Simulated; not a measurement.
# InGaN2: interstitial N

What does interstitial N do to the electrons of InGaN2 (P3m1 host)? The defect is relaxed in a supercell and its densities are compared with the perfect crystal's.

Computed with an electronic-structure code (DFT PBE, scalar-relativistic, plane waves, PAW, unless a step's input says otherwise).

### 1 The structure to begin with

It takes space group P3m1 (No. 156, trigonal). The conventional cell has a = 3.399 Å, b = 3.399 Å, c = 5.552 Å, α = 90.00°, β = 90.00°, γ = 120.00°. In (site symmetry 3m) is surrounded by 4 N at 2.13 to 2.20 Å. Around Ga (site symmetry 3m) lie 4 N at 1.94 to 2.05 Å. N (site symmetry 3m) is surrounded by 1 Ga at 1.94 Å and 3 In at 2.13 Å. Around N (site symmetry 3m) lie 3 Ga at 2.05 Å and 1 In at 2.20 Å.

As a file:

```
CELL_PARAMETERS angstrom
-5.09893 2.94387 -5.55161
5.09893 -2.94387 -5.55161
-5.09893 -8.83161 5.55161
ATOMIC_POSITIONS crystal
In 0.50080 0.50080 0.00000
In 0.00080 0.00080 0.00000
In 0.66747 0.16747 0.83333
In 0.16747 0.66747 0.83333
In 0.83413 0.83413 0.66667
In 0.33413 0.33413 0.66667
In 0.00080 0.50080 0.50000
In 0.50080 0.00080 0.50000
In 0.16747 0.16747 0.33333
In 0.66747 0.66747 0.33333
In 0.33413 0.83413 0.16667
In 0.83413 0.33413 0.16667
Ga 0.91899 0.58566 0.00000
Ga 0.41899 0.08566 0.00000
Ga 0.08566 0.25232 0.83333
Ga 0.58566 0.75232 0.83333
Ga 0.25232 0.91899 0.66667
Ga 0.75232 0.41899 0.66667
Ga 0.41899 0.58566 0.50000
Ga 0.91899 0.08565 0.50000
Ga 0.58566 0.25232 0.33333
Ga 0.08566 0.75232 0.33333
Ga 0.75232 0.91899 0.16667
Ga 0.25232 0.41899 0.16667
N 0.59386 0.26053 0.00000
N 0.09386 0.76053 0.00000
N 0.76053 0.92719 0.83333
N 0.26053 0.42719 0.83333
N 0.92719 0.59386 0.66667
N 0.42719 0.09386 0.66667
N 0.09386 0.26053 0.50000
N 0.59386 0.76053 0.50000
N 0.26053 0.92719 0.33333
N 0.76053 0.42719 0.33333
N 0.42719 0.59386 0.16667
N 0.92719 0.09386 0.16667
N 0.69889 0.69889 0.00000
N 0.19889 0.19889 0.00000
N 0.86555 0.36555 0.83333
N 0.36555 0.86555 0.83333
N 0.03222 0.03222 0.66667
N 0.53222 0.53222 0.66667
N 0.19889 0.69889 0.50000
N 0.69889 0.19889 0.50000
N 0.36556 0.36556 0.33333
N 0.86555 0.86555 0.33333
N 0.53222 0.03222 0.16667
N 0.03222 0.53222 0.16667
```

The runs take a perfect supercell of 48 atoms; the defect goes to fractional position (0.083, 0.333, 0.667).

### 2 The perfect supercell

input.yaml

```yaml
crystal:
  lattice:
    - [-5.098932, 2.94387, -5.551613]
    - [5.098932, -2.94387, -5.551613]
    - [-5.098932, -8.83161, 5.551613]
  atoms:
    - { symbol: In, position: [0.500799, 0.500799, 0.0] }
    - { symbol: In, position: [0.000799, 0.000799, 0.0] }
    - { symbol: In, position: [0.667466, 0.167466, 0.833333] }
    - { symbol: In, position: [0.167466, 0.667466, 0.833333] }
    - { symbol: In, position: [0.834132, 0.834132, 0.666667] }
    - { symbol: In, position: [0.334132, 0.334132, 0.666667] }
    - { symbol: In, position: [0.000799, 0.500799, 0.5] }
    - { symbol: In, position: [0.500799, 0.000799, 0.5] }
    - { symbol: In, position: [0.167466, 0.167466, 0.333333] }
    - { symbol: In, position: [0.667466, 0.667466, 0.333333] }
    - { symbol: In, position: [0.334132, 0.834132, 0.166667] }
    - { symbol: In, position: [0.834132, 0.334132, 0.166667] }
    - { symbol: Ga, position: [0.918989, 0.585655, 0.0] }
    - { symbol: Ga, position: [0.418989, 0.085655, 0.0] }
    - { symbol: Ga, position: [0.085656, 0.252322, 0.833333] }
    - { symbol: Ga, position: [0.585656, 0.752322, 0.833333] }
    - { symbol: Ga, position: [0.252322, 0.918988, 0.666667] }
    - { symbol: Ga, position: [0.752322, 0.418988, 0.666667] }
    - { symbol: Ga, position: [0.418989, 0.585655, 0.5] }
    - { symbol: Ga, position: [0.918989, 0.085655, 0.5] }
    - { symbol: Ga, position: [0.585656, 0.252322, 0.333333] }
    - { symbol: Ga, position: [0.085656, 0.752322, 0.333333] }
    - { symbol: Ga, position: [0.752322, 0.918988, 0.166667] }
    - { symbol: Ga, position: [0.252322, 0.418988, 0.166667] }
    - { symbol: "N", position: [0.593858, 0.260525, 0.0] }
    - { symbol: "N", position: [0.093858, 0.760525, 0.0] }
    - { symbol: "N", position: [0.760525, 0.927192, 0.833333] }
    - { symbol: "N", position: [0.260525, 0.427192, 0.833333] }
    - { symbol: "N", position: [0.927191, 0.593858, 0.666667] }
    - { symbol: "N", position: [0.427191, 0.093858, 0.666667] }
    - { symbol: "N", position: [0.093858, 0.260525, 0.5] }
    - { symbol: "N", position: [0.593858, 0.760525, 0.5] }
    - { symbol: "N", position: [0.260525, 0.927192, 0.333333] }
    - { symbol: "N", position: [0.760525, 0.427192, 0.333333] }
    - { symbol: "N", position: [0.427191, 0.593858, 0.166667] }
    - { symbol: "N", position: [0.927191, 0.093858, 0.166667] }
    - { symbol: "N", position: [0.698888, 0.698888, 0.0] }
    - { symbol: "N", position: [0.198888, 0.198888, 0.0] }
    - { symbol: "N", position: [0.865555, 0.365555, 0.833333] }
    - { symbol: "N", position: [0.365555, 0.865555, 0.833333] }
    - { symbol: "N", position: [0.032221, 0.032221, 0.666667] }
    - { symbol: "N", position: [0.532221, 0.532221, 0.666667] }
    - { symbol: "N", position: [0.198888, 0.698888, 0.5] }
    - { symbol: "N", position: [0.698888, 0.198888, 0.5] }
    - { symbol: "N", position: [0.365555, 0.365555, 0.333333] }
    - { symbol: "N", position: [0.865555, 0.865555, 0.333333] }
    - { symbol: "N", position: [0.532221, 0.032221, 0.166667] }
    - { symbol: "N", position: [0.032221, 0.532221, 0.166667] }
basis:
  ecutwfc: 420
  fft_grid_basis: typed
kpoints:
  mp_grid: { grid: [2, 2, 2] }
hamiltonian:
  xc: pbe
  pseudopotentials: { kind: paw }
scf:
  occupations: { method: gaussian, width: 0.05 }
output:
  forces: true
  stress: false
  eigenvalues: true
  bader: false
  write_density: true
  volumetric_format: npy
```

Started as:

```bash
$ dft run input.yaml --threads 8 --pin off --max-ram 16384MiB --backend cpu --events-out ev --progress --plain --runs-dir out
```

What it wrote, shortened:

```text
Warning: the atoms were moved onto the symmetric positions of the space group found under crystal.symmetry.tolerance 1.0e-5 (fractional; no operation is sought that the atoms, as they stand in a round, miss by more than twice it, and no atom is moved by as much as it), and the run uses [...]
Warning: RAYON_NUM_THREADS=8 ignored (pool sized by the plan → 8); use --threads N
[...]
Pseudopotentials: kind: paw
Pseudopotential: In, paw, valence charge 13, recommended cutoff 420 eV (normal), In.paw
Pseudopotential: Ga, paw, valence charge 13, recommended cutoff 420 eV (normal), Ga.paw
Pseudopotential: N, paw, valence charge 5, recommended cutoff 420 eV (normal), N.paw
Functional definition: PBE
[...]
Crystal: 48 atoms, lattice volume = 666.664 Å³
[...]
SCF iter   8: F=-121790.791998 eV  HF=-121790.791998 eV  |F-HF|=2.84e-8  |Δ(HF+E_count)|=   1.13e-7  Δρ=2.25e-6  dr2=3.80e-8  ethr=2.31e-11  ⟨swp⟩=7.0  Hψ=6654  notcnv=0
[...]
SCF converged after 8 iterations
Free energy (F): -121790.791998 eV
[...]
E sigma→0 (E₀):  -121790.791975 eV
Entropy (-TS):   -0.000046 eV (-0.001 meV/atom)
Fermi energy:    9.359143 eV
[...]
--- Forces (eV/Å), atoms counted from 1 ---
  atom   1  In    -0.00094443     0.00054527    -0.03880847
  atom   2  In    -0.00094443     0.00054527    -0.03880847
  atom   3  In    -0.00094443     0.00054527    -0.03880847
  atom   4  In    -0.00094443     0.00054527    -0.03880847
  atom   5  In    -0.00094443     0.00054527    -0.03880847
  atom   6  In    -0.00094443     0.00054527    -0.03880847
  atom   7  In    -0.00094443     0.00054527    -0.03880847
  atom   8  In    -0.00094443     0.00054527    -0.03880847
[...]
--- Band table (eV; the first three rows and the last of 6) ---
[...]
```

It took 14 s on 8 threads of Arm Neoverse V1, shared host; peak memory 4.8 GiB.

### 3 Relaxing the defect cell

Atoms within 3.2 Å of the site are nudged at random by about 0.03 Å, and the nearest get small starting moments, so that symmetry and spin can break.

input.yaml

```yaml
crystal:
  lattice:
    - [-5.098932, 2.94387, -5.551613]
    - [5.098932, -2.94387, -5.551613]
    - [-5.098932, -8.83161, 5.551613]
  atoms:
    - { symbol: In, position: [0.500799, 0.500799, 0.0] }
    - { symbol: In, position: [0.000799, 0.000799, 0.0] }
    - { symbol: In, position: [0.667466, 0.167466, 0.833333] }
    - { symbol: In, position: [0.167090799, 0.6645610541, 0.8325756766] }
    - { symbol: In, position: [0.834132, 0.834132, 0.666667] }
    - { symbol: In, position: [0.3357267695, 0.333975571, 0.6659688796], spin: 0.5 }
    - { symbol: In, position: [0.01071299, 0.5022848662, 0.4991623379] }
    - { symbol: In, position: [0.500799, 0.000799, 0.5] }
    - { symbol: In, position: [0.167466, 0.167466, 0.333333] }
    - { symbol: In, position: [0.667466, 0.667466, 0.333333] }
    - { symbol: In, position: [0.334132, 0.834132, 0.166667] }
    - { symbol: In, position: [0.834132, 0.334132, 0.166667] }
    - { symbol: Ga, position: [0.918989, 0.585655, 0.0] }
    - { symbol: Ga, position: [0.418989, 0.085655, 0.0] }
    - { symbol: Ga, position: [0.0826920822, 0.2507043269, 0.829234882] }
    - { symbol: Ga, position: [0.585656, 0.752322, 0.833333] }
    - { symbol: Ga, position: [0.252322, 0.918988, 0.666667] }
    - { symbol: Ga, position: [0.7580412005, 0.4193436801, 0.6690619071] }
    - { symbol: Ga, position: [0.418989, 0.585655, 0.5] }
    - { symbol: Ga, position: [0.9261557602, 0.0880593757, 0.5028158881] }
    - { symbol: Ga, position: [0.585656, 0.252322, 0.333333] }
    - { symbol: Ga, position: [0.085656, 0.752322, 0.333333] }
    - { symbol: Ga, position: [0.752322, 0.918988, 0.166667] }
    - { symbol: Ga, position: [0.252322, 0.418988, 0.166667] }
    - { symbol: "N", position: [0.593858, 0.260525, 0.0] }
    - { symbol: "N", position: [0.093858, 0.760525, 0.0] }
    - { symbol: "N", position: [0.760525, 0.927192, 0.833333] }
    - { symbol: "N", position: [0.259769607, 0.4297114054, 0.8318125261], spin: 0.5 }
    - { symbol: "N", position: [0.9281103448, 0.5938938449, 0.6606220069] }
    - { symbol: "N", position: [0.427191, 0.093858, 0.666667] }
    - { symbol: "N", position: [0.0945159117, 0.2668863751, 0.5049980446], spin: 0.5 }
    - { symbol: "N", position: [0.593858, 0.760525, 0.5] }
    - { symbol: "N", position: [0.260525, 0.927192, 0.333333] }
    - { symbol: "N", position: [0.760525, 0.427192, 0.333333] }
    - { symbol: "N", position: [0.427191, 0.593858, 0.166667] }
    - { symbol: "N", position: [0.927191, 0.093858, 0.166667] }
    - { symbol: "N", position: [0.698888, 0.698888, 0.0] }
    - { symbol: "N", position: [0.198888, 0.198888, 0.0] }
    - { symbol: "N", position: [0.8681598861, 0.364151626, 0.8343440461] }
    - { symbol: "N", position: [0.365555, 0.865555, 0.833333] }
    - { symbol: "N", position: [0.0329216028, 0.0335298215, 0.6702059553] }
    - { symbol: "N", position: [0.532221, 0.532221, 0.666667] }
    - { symbol: "N", position: [0.198888, 0.698888, 0.5] }
    - { symbol: "N", position: [0.6961990264, 0.1958459607, 0.4975587659] }
    - { symbol: "N", position: [0.365555, 0.365555, 0.333333] }
    - { symbol: "N", position: [0.865555, 0.865555, 0.333333] }
    - { symbol: "N", position: [0.532221, 0.032221, 0.166667] }
    - { symbol: "N", position: [0.032221, 0.532221, 0.166667] }
    - { symbol: "N", position: [0.0803308265, 0.3314156485, 0.6668741176], spin: 0.5 }
magnetization:
  spin_polarized: true
basis:
  ecutwfc: 420
  fft_grid_basis: typed
kpoints:
  mp_grid: { grid: [2, 2, 2] }
hamiltonian:
  xc: pbe
  pseudopotentials: { kind: paw }
scf:
  occupations: { method: gaussian, width: 0.05 }
output:
  forces: true
  stress: false
  eigenvalues: false
  bader: false
  write_density: false
  volumetric_format: npy
  populations: true
relax:
  adjacent_minimum: "off"
  max_steps: 30
  f_tol: 0.05
```

Started as:

```bash
$ dft run input.yaml --threads 8 --pin off --max-ram 16384MiB --backend cpu --events-out ev --progress --plain --runs-dir out
```

What it wrote:

```text
settings of this run that can trade accuracy for cost: output.eigenvalues: false. Do not mix this run's numbers with those of runs without the same settings; the input reference describes each key
Warning: RAYON_NUM_THREADS=8 ignored (pool sized by the plan → 8); use --threads N
Engine: dft, aarch64-unknown-linux-gnu
[... 5 set-up lines as earlier in the session ...]
  parameter kappa = 0.804
  parameter beta = 0.06672455060314922
  exchange = pbe_x(kappa = kappa, mu = beta*pi^2/3)
  correlation = pbe_c(beta = beta)
Crystal: 49 atoms, lattice volume = 666.664 Å³
Basis set: ecut = 420 eV, 13015 PW (Γ), exchange–correlation on 120×120×160 points (8 copies of the dense FFT grid, shifted against one another)
Bands: 269, of which v1, the nominal top of the filled ones, is band 219 counted from 1 (218 counted from 0)
Symmetry: 1 space group operations
Space group: P1 (ITA 1), of the structure as read, at distance tolerance 8.7e-5 Å
Magnetic group: BNS 1.1 (UNI 1), of the structure as read, at distance tolerance 8.7e-5 Å
k-points: 8
Non-local potential: In, projectors of the file, l = 0: 2, l = 1: 2, l = 2: 2, l = 3: 2
Non-local potential: Ga, projectors of the file, l = 0: 2, l = 1: 2, l = 2: 3, l = 3: 1
Non-local potential: N, projectors of the file, l = 0: 2, l = 1: 2, l = 2: 1
PAW form: soft (Blöchl's): semilocal exchange-correlation on the pseudo side does not see the compensation charge
PAW one-centre angular grid: In, 590 points (default); XC on 64 Gauss nodes
PAW one-centre angular grid: Ga, 590 points (default); XC on 64 Gauss nodes
PAW one-centre angular grid: N, 110 points (default); XC on 64 Gauss nodes
Initial density: superposition of atomic densities (chi_scale 0.1, normalization cell, long waves kept (reshape's long-wave potential 0.25 eV rms))
Starting moments: Σ|m| = 2 μB on 4 of 49 sites
Initial wavefunctions: pseudopotential atomic-orbital guess
Functional: x = pbe(κ = 0.804, μ = 0.2195149727645171), c = pbe(β = 0.06672455060314922)
SCF iter   1: F=—  HF=-122181.246627 eV  |F-HF|=—  |Δ(HF+E_count)|=         —  Δρ=4.47e-2 (↑4.36e-2 ↓4.47e-2)  dr2=6.06e1  dr2_m=3.71e-1  M=1.365 μB ∫|m|=1.465 μB  β_m=0.30  ethr=3.10e-3  ⟨swp⟩=6.0  Hψ=15313  notcnv=0  defer=1
preconditioner: auto → Resta (q_TF=auto, 2.543 Å⁻¹)  ε∞=4.7  [insulator: Δε(μ)=0.073 eV  Ē_g=15.541 eV  σ=0.050 eV  W_gap=0.59  n_scr=192 (ndim 8)  ℏωp=30.1 eV  f_vac=0.000  D(μ)=5.96/eV (n_scr^D=28)  ε∞_Penn≈4.7]
spin=Collinear: Resta preconditioning applied to the charge; magnetization (m = ρ↑ − ρ↓) channel mixes plain (no charge-response kernel on spin).
SCF iter   2: F=—  HF=-122170.412972 eV  |F-HF|=—  |Δ(HF+E_count)|=    1.08e1  Δρ=2.52e-2 (↑2.50e-2 ↓2.52e-2)  dr2=1.50e1  dr2_m=1.93e-1  M=1.250 μB ∫|m|=1.337 μB  β_m=0.30  ethr=3.10e-3  ⟨swp⟩=2.4  Hψ=6032  notcnv=0  defer=697
preconditioner: auto → Kerker (q_TF=auto, 2.543 Å⁻¹)  [metal: Δε(μ)=0.031 eV  Ē_g=15.531 eV  σ=0.050 eV  W_gap=0.33  n_scr=192 (ndim 8)  ℏωp=30.1 eV  f_vac=0.000  D(μ)=4.98/eV (n_scr^D=14)]
spin=Collinear: Kerker preconditioning applied to the charge; magnetization (m = ρ↑ − ρ↓) channel mixes plain (no charge-response kernel on spin).
SCF iter   3: F=—  HF=-122167.551490 eV  |F-HF|=—  |Δ(HF+E_count)|=    2.86e0  Δρ=1.44e-2 (↑1.42e-2 ↓1.44e-2)  dr2=3.24e0  dr2_m=1.01e-1  M=1.250 μB ∫|m|=1.333 μB  β_m=0.30  ethr=3.10e-3  ⟨swp⟩=2.1  Hψ=5313  notcnv=0  defer=697
SCF iter   4: F=—  HF=-122167.071293 eV  |F-HF|=—  |Δ(HF+E_count)|=   4.80e-1  Δρ=6.70e-3 (↑6.53e-3 ↓6.70e-3)  dr2=6.72e-1  dr2_m=5.51e-2  M=1.250 μB ∫|m|=1.333 μB  β_m=0.30  ethr=7.43e-4  ⟨swp⟩=2.3  Hψ=7413  notcnv=0  defer=704
[... 122 lines left out ...]
    - { symbol: Ga, position: [0.8944618747384876, 0.05757921092302132, 0.5036495781122781] }
    - { symbol: Ga, position: [0.5911027098496018, 0.24979108414489884, 0.3390717239726192] }
    - { symbol: Ga, position: [0.08095897526075538, 0.7567253766663232, 0.3341426468137624] }
    - { symbol: Ga, position: [0.7536077300612664, 0.9190698524449976, 0.17193744365329994] }
    - { symbol: Ga, position: [0.25019823860657964, 0.41994196130462624, 0.16781225109178066] }
    - { symbol: N, position: [0.5949288781575586, 0.26320356351118296, 0.005476915675183228] }
    - { symbol: N, position: [0.09436722481347548, 0.7608362396940842, 0.002627205096667057] }
    - { symbol: N, position: [0.7596518994472556, 0.9310981974080198, 0.8376424722957241] }
    - { symbol: N, position: [0.2612497273770744, 0.4298726471225992, 0.842935133212168] }
    - { symbol: N, position: [0.9299203092938744, 0.592395776570238, 0.6701322066079297] }
    - { symbol: N, position: [0.428046919771112, 0.10012901435088521, 0.6748445288956457] }
    - { symbol: N, position: [0.029872518706605122, 0.1974387923732784, 0.45339853400663566] }
    - { symbol: N, position: [0.5904747954628422, 0.7611359059452733, 0.5035985492676303] }
    - { symbol: N, position: [0.2571835175152861, 0.9297059139948034, 0.3337501487624425] }
    - { symbol: N, position: [0.7641319750946529, 0.4257990566911262, 0.3386879853788386] }
    - { symbol: N, position: [0.4225976056017263, 0.5950896901521538, 0.16855986906697729] }
    - { symbol: N, position: [0.923504888907515, 0.090868950156834, 0.16241597742075425] }
    - { symbol: N, position: [0.6998169262533251, 0.6999867203292538, 0.004161071069437234] }
    - { symbol: N, position: [0.19991755774654787, 0.19901456616457466, 0.0038729013427158815] }
    - { symbol: N, position: [0.8671432234782501, 0.36694468730935537, 0.8377864673091633] }
    - { symbol: N, position: [0.3668101553723717, 0.8676193287817769, 0.8383076020384265] }
    - { symbol: N, position: [0.028703299811147387, 0.028828971204967357, 0.67430713974973] }
    - { symbol: N, position: [0.5454618885072338, 0.542474170006177, 0.6750608567718048] }
    - { symbol: N, position: [0.20524955120363592, 0.7173627074355229, 0.5043750847398308] }
    - { symbol: N, position: [0.6902210606803189, 0.19393072916856954, 0.5052017070377852] }
    - { symbol: N, position: [0.372322401391878, 0.36947681154912115, 0.3339720402263452] }
    - { symbol: N, position: [0.8530431597075417, 0.8500006791274719, 0.3320999127527061] }
    - { symbol: N, position: [0.5344821640970778, 0.03306799214270717, 0.17110632389279468] }
    - { symbol: N, position: [0.03177711814512246, 0.5331428035230998, 0.17018154778154299] }
    - { symbol: N, position: [0.16373477327139063, 0.3390562857305389, 0.5191395828900941] }
--- Löwdin populations: 49 sites ---
  site symbol       q [e]    m [muB]
     0     In     12.0963     0.0003
     1     In     12.0974     0.0002
     2     In     12.0898     0.0005
     3     In     12.0879    -0.0005
     4     In     12.0892     0.0008
     5     In     12.0946     0.0124
     6     In     12.0576     0.0208
     7     In     12.0765     0.0040
     8     In     12.0436    -0.0034
     9     In     12.0911     0.0011
    10     In     12.0903     0.0012
    11     In     12.0875     0.0000
    12     Ga     12.2746    -0.0000
    13     Ga     12.2733     0.0001
    14     Ga     12.2722    -0.0003
    15     Ga     12.2774     0.0012
    16     Ga     12.2747     0.0001
    17     Ga     12.2720     0.0015
    18     Ga     12.2596    -0.0007
    19     Ga     12.3014     0.0046
    20     Ga     12.2696    -0.0004
    21     Ga     12.2709     0.0010
    22     Ga     12.2658     0.0001
    23     Ga     12.2775     0.0003
    24      N      5.8297     0.0005
    25      N      5.8295     0.0001
    26      N      5.8366     0.0034
    27      N      5.8285     0.0075
    28      N      5.8283     0.0148
    29      N      5.8298     0.0106
    30      N      5.3566     0.6505
    31      N      5.8303     0.0011
    32      N      5.8289     0.0090
    33      N      5.8234    -0.0008
    34      N      5.8365     0.0031
    35      N      5.8215     0.0114
    36      N      5.7306     0.0003
    37      N      5.7322     0.0005
    38      N      5.7315     0.0001
    39      N      5.7306     0.0005
    40      N      5.7332     0.0065
    41      N      5.7367     0.0132
    42      N      5.7361     0.0292
    43      N      5.7282     0.0295
    44      N      5.7345     0.0149
    45      N      5.7305     0.0057
    46      N      5.7300     0.0008
    47      N      5.7308    -0.0002
    48      N      5.4625     0.3764
  spilling = 0.002247 (of n_electrons = 437.000000)
settings of this run that can trade accuracy for cost: output.eigenvalues: false. Do not mix this run's numbers with those of runs without the same settings; the input reference describes each key
```

It took 14 min on 8 threads of Arm Neoverse V1, shared host; peak memory 7 GiB.

```tsv
step	energy from step 1 (eV)	largest force component (eV/Å)
1	0.000	2.443
2	-0.888	0.949
3	-1.187	0.952
4	-1.451	1.709
5	-1.919	1.936
6	-2.453	1.183
7	-2.893	1.678
8	-3.183	0.458
9	-3.237	0.303
10	-3.265	0.132
11	-3.270	0.062
12	-3.285	0.399
13	-3.310	0.493
14	-3.342	1.161
15	-3.390	1.279
16	-3.439	0.185
17	-3.417	0.322
18	-3.451	0.230
19	-3.450	0.248
20	-3.456	0.025
```

(Part 1 of 4 ends here.)
